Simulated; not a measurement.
# SiGeH₂+ (doublet): one geometry, many settings

Aim: run SiGeH₂+ (doublet) at one geometry under a spread of methods and options, and see what each costs and gives.

The runs use an electronic-structure code, Gaussian basis; the settings change from run to run.

23 further runs of the same task are left out: 7 that didn't finish, 16 set aside as unsound or not needed.

## 1. What is computed

The geometry is a PBE0/def2-TZVP stationary point (not a proven minimum) of the parent state, kept for this charge and spin. No spin-orbit coupling is included. The filled d shell of Ge may be among the frozen orbitals whatever the setting's name suggests; the logs give the count.

4 atoms, charge 1, spin multiplicity 2.

Atoms are counted from 1 here; the program's logs count them from 0.

Bond lengths: Si1–Ge2 2.328 Å, Ge2–H3 1.551 Å, Ge2–H4 1.551 Å. Angles: Si1–Ge2–H3 127.4°, Si1–Ge2–H4 127.4°, H3–Ge2–H4 105.3°.

## 2. MP2 on ROHF/cc-pVDZ

in.yaml

```yaml
crystal:
  periodic: [false, false, false]
  atoms:
    - {symbol: Si, position_ang: [0.000000, 0.000000, 1.710377]}
    - {symbol: Ge, position_ang: [0.000000, 0.000000, -0.618031]}
    - {symbol: H, position_ang: [0.000000, 1.233005, -1.559134]}
    - {symbol: H, position_ang: [0.000000, -1.233005, -1.559134]}
basis:
  gaussian: {orbitals: cc-pVDZ, point_charges: [{charge: -1.00, position_ang: [4.493, 0.513, 0.929]}]}
total_charge: 1
magnetization: {spin_polarized: false, initial_magnetization: 1}
correlation: {method: mp2, electrons: valence}
output: {forces: true}
```

Started as:

```console
dft run in.yaml --threads 1 --pin off --events-out ev --progress --plain --max-ram 2393MiB
```

The program printed:

```text
Functional definition: HF
  name "HF"
  cite "Fock, Z. Phys. 61, 126 (1930) doi:10.1007/BF01340294"
  parent pbe
  exchange = exact_x
  correlation = 0
598 factors; integrals over basis functions are off by at most 1.2e-3 eV
mean field evaluation 1: about -64359.2310 eV, gradient 1.2e1 eV
mean field evaluation 2: about -64359.2424 eV, gradient 1.2e1 eV
mean field evaluation 4: about -64360.4117 eV, gradient 1.6e0 eV
mean field evaluation 8: about -64360.4443 eV, gradient 2.1e-1 eV
mean field evaluation 16: about -64360.0790 eV, gradient 2.6e0 eV
mean field evaluation 32: about -64359.2781 eV, gradient 8.4e0 eV
mean field -64360.44583504 eV, -2365.2027593609 hartree, gradient 6.9e-6 eV, S^2 0.750000; 5 other end points of the search recorded, 0 dependent functions left out
mean field evaluation 64: about -64360.5154 eV, gradient 8.7e-2 eV
mean field evaluation 96: about -64360.5155 eV, gradient 5.3e-2 eV
mean field evaluation 128: about -64360.5160 eV, gradient 1.6e-4 eV
14 core orbitals not correlated: weight in the atoms' cores, before any rotation towards them, 1.000 or more for the frozen orbitals, at most 0.000 for the correlated occupied ones
reference -64360.44583504 eV, -2365.2027593609 hartree; 10, 9 occupied and 31, 32 virtual orbitals, 598 factors
second order -4.19001862 eV of doubles, -0.03817949 eV of singles
the calculation of the forces begins
Total energy: -64364.67403316 eV, -2365.3581427756 hartree
Atom 0 at     0.000000     0.000000     1.710377 Å, force     0.337730     0.030725     0.589739 eV/Å
Atom 1 at     0.000000     0.000000    -0.618031 Å, force     0.355900     0.059719    -1.505564 eV/Å
Atom 2 at     0.000000     1.233005    -1.559134 Å, force    -0.002222    -0.126272     0.485481 eV/Å
Atom 3 at     0.000000    -1.233005    -1.559134 Å, force    -0.020661     0.107352     0.481482 eV/Å
Dipole moment:     0.200273     0.025234     0.498397 e Å
```

It took 6 s on 1 thread of Arm Neoverse V1, shared host.

## 3. CCSD on ROHF/cc-pVDZ

Edit in.yaml of step 2 so:

```diff
@@ -8,6 +8,6 @@
 basis:
-  gaussian: {orbitals: cc-pVDZ, point_charges: [{charge: -1.00, position_ang: [4.493, 0.513, 0.929]}]}
+  gaussian: {orbitals: cc-pVDZ}
 total_charge: 1
 magnetization: {spin_polarized: false, initial_magnetization: 1}
-correlation: {method: mp2, electrons: valence}
-output: {forces: true}
+correlation: {method: ccsd, electrons: outside_noble_gas}
+accuracy: high
```

Same command.

The program printed, shortened:

```text
Functional definition: HF
  name "HF"
  cite "Fock, Z. Phys. 61, 126 (1930) doi:10.1007/BF01340294"
  parent pbe
[...]
1140 factors; integrals over basis functions are off by at most 4.4e-9 eV
[...]
mean field -64357.32528044 eV, -2365.0880810942 hartree, gradient 4.0e-8 eV, S^2 0.750000; 8 other end points of the search recorded, 0 dependent functions left out
[...]
determinant -64357.32528044 eV, -2365.0880810942 hartree, with singles and doubles -64362.07771863 eV, -2365.2627299765 hartree
determinant -64356.54176277 eV, -2365.0592873511 hartree, with singles and doubles -64361.17161855 eV, -2365.2294314128 hartree
determinant -64355.11522130 eV, -2365.0068629188 hartree, with singles and doubles -64360.23513803 eV, -2365.1950163883 hartree
19 core orbitals not correlated: weight in the atoms' cores, before any rotation towards them, 0.999 or more for the frozen orbitals, at most 0.000 for the correlated occupied ones
reference -64357.32528044 eV, -2365.0880810942 hartree; 5, 4 occupied and 31, 32 virtual orbitals, 1140 factors
second order -3.65464632 eV of doubles, -0.03831374 eV of singles
cycle   1  -4.75222699 eV  change    2.1e-4 eV  update   1.1e-3
[...]
cycle  18  -4.75229784 eV  change   7.2e-10 eV  update  3.7e-10
Total energy: -64362.07757828 eV, -2365.2627248187 hartree
```

Wall time 12 s (1 thread of Arm Neoverse V1, shared host).

From the report: correlation -4.7523 eV; T1 0.022; largest double amplitude 0.07.

## 4. CCSD/cc-pVDZ

Edit in.yaml of step 3 so:

```diff
@@ -11,3 +11,3 @@
 magnetization: {spin_polarized: false, initial_magnetization: 1}
+hamiltonian: {xc: {name: B3LYP}}
 correlation: {method: ccsd, electrons: outside_noble_gas}
-accuracy: high
```

Launched as before.

The program printed, shortened:

```text
Functional definition: B3LYP
  name "B3LYP"
  cite "Stephens, Devlin, Chabalowski & Frisch, J. Phys. Chem. 98, 11623 (1994) doi:10.1021/j100096a001"
  cite "Becke, Phys. Rev. A 38, 3098 (1988) doi:10.1103/PhysRevA.38.3098"
  cite "Lee, Yang & Parr, Phys. Rev. B 37, 785 (1988) doi:10.1103/PhysRevB.37.785"
  cite "Vosko, Wilk & Nusair, Can. J. Phys. 58, 1200 (1980) doi:10.1139/p80-159"
[...]
598 factors; integrals over basis functions are off by at most 1.2e-3 eV
[...]
mean field -64418.96506346 eV, -2367.3533013392 hartree, gradient 2.9e-6 eV, S^2 0.750000; 3 other end points of the search recorded, 0 dependent functions left out
[...]
19 core orbitals not correlated: weight in the atoms' cores, before any rotation towards them, 0.999 or more for the frozen orbitals, at most 0.000 for the correlated occupied ones
reference -64356.78818458 eV, -2365.0683431855 hartree; 5, 4 occupied and 31, 32 virtual orbitals, 598 factors
second order -3.91781828 eV of doubles, -0.26840960 eV of singles
cycle   1  -4.78660588 eV  change   -6.0e-1 eV  update   7.2e-2
[...]
cycle  11  -5.06360871 eV  change   -7.4e-7 eV  update   6.6e-6
Total energy: -64361.85179329 eV, -2365.2544273732 hartree
```

Wall time 7.5 s (1 thread of Arm Neoverse V1, shared host).

From the report: correlation -5.0636 eV; T1 0.023; largest double amplitude 0.07. The orbitals are Kohn-Sham ones, so correlation energy and T1 don't compare with those on Hartree-Fock orbitals.

## 5. BCCD(T) on ROHF/cc-pVDZ

Edit in.yaml of step 4 so:

```diff
@@ -11,3 +11,3 @@
 magnetization: {spin_polarized: false, initial_magnetization: 1}
-hamiltonian: {xc: {name: B3LYP}}
-correlation: {method: ccsd, electrons: outside_noble_gas}
+hamiltonian: {pseudopotentials: {relativity: scalar}}
+correlation: {method: bccd_t, electrons: outside_noble_gas}
```

Same command.

The program printed, shortened:

```text
Functional definition: HF
  name "HF"
  cite "Fock, Z. Phys. 61, 126 (1930) doi:10.1007/BF01340294"
  parent pbe
[...]
598 factors; integrals over basis functions are off by at most 1.2e-3 eV
[...]
mean field -64837.84614761 eV, -2382.7468972541 hartree, gradient 3.2e-6 eV, S^2 0.750000; 9 other end points of the search recorded, 0 dependent functions left out
[...]
determinant -64837.84614761 eV, -2382.7468972541 hartree, with singles and doubles -64842.60501683 eV, -2382.9217824723 hartree
determinant -64837.07330215 eV, -2382.7184957074 hartree, with singles and doubles -64841.70646410 eV, -2382.8887612683 hartree
determinant -64835.57859830 eV, -2382.6635663541 hartree, with singles and doubles -64840.72429579 eV, -2382.8526672488 hartree
determinant -64834.36111210 eV, -2382.6188245612 hartree, with singles and doubles -64839.50348977 eV, -2382.8078034549 hartree
19 core orbitals not correlated: weight in the atoms' cores, before any rotation towards them, 0.999 or more for the frozen orbitals, at most 0.000 for the correlated occupied ones
reference -64837.84614761 eV, -2382.7468972541 hartree; 5, 4 occupied and 31, 32 virtual orbitals, 598 factors
second order -3.66170627 eV of doubles, -0.03858575 eV of singles
cycle   1  -4.75560317 eV  change    3.3e-3 eV  update   5.4e-3
[...]
cycle   9  -4.75345016 eV  change    1.9e-6 eV  update   5.7e-6
perturbative correction -0.15742280 eV, -0.0057851811 hartree
Total energy: -64842.75702057 eV, -2382.9273685067 hartree
Relativity: scalar
```

Wall time 8.5 s (1 thread of Arm Neoverse V1, shared host).

From the report: correlation -4.9109 eV; largest double amplitude 0.07.

## 6. BCCD(T)/cc-pVDZ

Edit in.yaml of step 5 so:

```diff
@@ -11,3 +11,6 @@
 magnetization: {spin_polarized: false, initial_magnetization: 1}
-hamiltonian: {pseudopotentials: {relativity: scalar}}
+hamiltonian: {xc: {name: PBE}}
 correlation: {method: bccd_t, electrons: outside_noble_gas}
+accuracy: high
+scf: {omitted_lower_state_checks: [cluster_reference]}
+output: {forces: true}
```

Launched as before.

The program printed, shortened:

```text
Functional definition: PBE
  name "PBE"
  cite "Perdew, Burke & Ernzerhof, Phys. Rev. Lett. 77, 3865 (1996) doi:10.1103/PhysRevLett.77.3865"
  parent pbe
[...]
1140 factors; integrals over basis functions are off by at most 4.4e-9 eV
[...]
mean field -64404.45628912 eV, -2366.8201137168 hartree, gradient 1.5e-8 eV, S^2 0.750000; 6 other end points of the search recorded, 0 dependent functions left out
19 core orbitals not correlated: weight in the atoms' cores, before any rotation towards them, 0.999 or more for the frozen orbitals, at most 0.000 for the correlated occupied ones
reference -64356.49948630 eV, -2365.0577337194 hartree; 5, 4 occupied and 31, 32 virtual orbitals, 1140 factors
second order -3.99965305 eV of doubles, -0.38114965 eV of singles
cycle   1  -4.96399495 eV  change   -5.9e-1 eV  update   7.3e-2
[...]
cycle  25  -5.23710797 eV  change  -1.0e-10 eV  update  4.5e-10
perturbative correction -0.15618725 eV, -0.0057397754 hartree
[...]
Total energy: -64361.89278151 eV, -2365.2559336627 hartree
Atom 0 at     0.000000     0.000000     1.710377 Å, force     0.000000     0.000000     0.997768 eV/Å
Atom 1 at     0.000000     0.000000    -0.618031 Å, force     0.000000    -0.000000    -1.607587 eV/Å
Atom 2 at     0.000000     1.233005    -1.559134 Å, force    -0.000000     0.092397     0.304910 eV/Å
Atom 3 at     0.000000    -1.233005    -1.559134 Å, force     0.000000    -0.092397     0.304910 eV/Å
Dipole moment:     0.000000    -0.000000     0.425274 e Å
Checks for a lower state left out: cluster_reference
```

Wall time 29 s (1 thread of Arm Neoverse V1, shared host); peak memory 0.32 GiB.

From the report: correlation -5.3933 eV; largest double amplitude 0.07.

## 7. The runs in one table

Where basis and cores are those of an earlier UCCSDT(Q)/cc-pVDZ run (-64362.2756 eV), and the state is the same kind, the miss against it is given.

| level | correlated | functions | energy (eV) | from UCCSDT(Q) (meV) | time |
| --- | --- | --- | --- | --- | --- |
| MP2 on ROHF/cc-pVDZ (beside a point charge) | valence | 55 | -64364.6740 |  | 6 s |
| CCSD on ROHF/cc-pVDZ | outside noble gas | 55 | -64362.0776 | 198.0 | 12 s |
| CCSD/cc-pVDZ (on B3LYP orbitals) | outside noble gas | 55 | -64361.8518 | 423.8 | 7.5 s |
| BCCD(T) on ROHF/cc-pVDZ (relativity set) | outside noble gas | 55 | -64842.7570 |  | 8.5 s |
| BCCD(T)/cc-pVDZ (on PBE orbitals) | outside noble gas | 55 | -64361.8928 | 382.8 | 29 s |

## 8. What came out

| quantity | value |
| --- | --- |
| runs | 5 |
| quickest | MP2 on ROHF/cc-pVDZ (beside a point charge), 6 s |
| slowest | BCCD(T)/cc-pVDZ (on PBE orbitals), 29 s |

In words: Total energies in different bases, with other cores or another treatment of relativity can't be set against each other. BCCD(T)/cc-pVDZ (on PBE orbitals) took 5 times as long as MP2 on ROHF/cc-pVDZ (beside a point charge); the jobs differ in more than the method. Among the correlated runs with a miss given, it spans +198 to +424 meV. Cores frozen from Kohn-Sham orbitals shift the total energy.
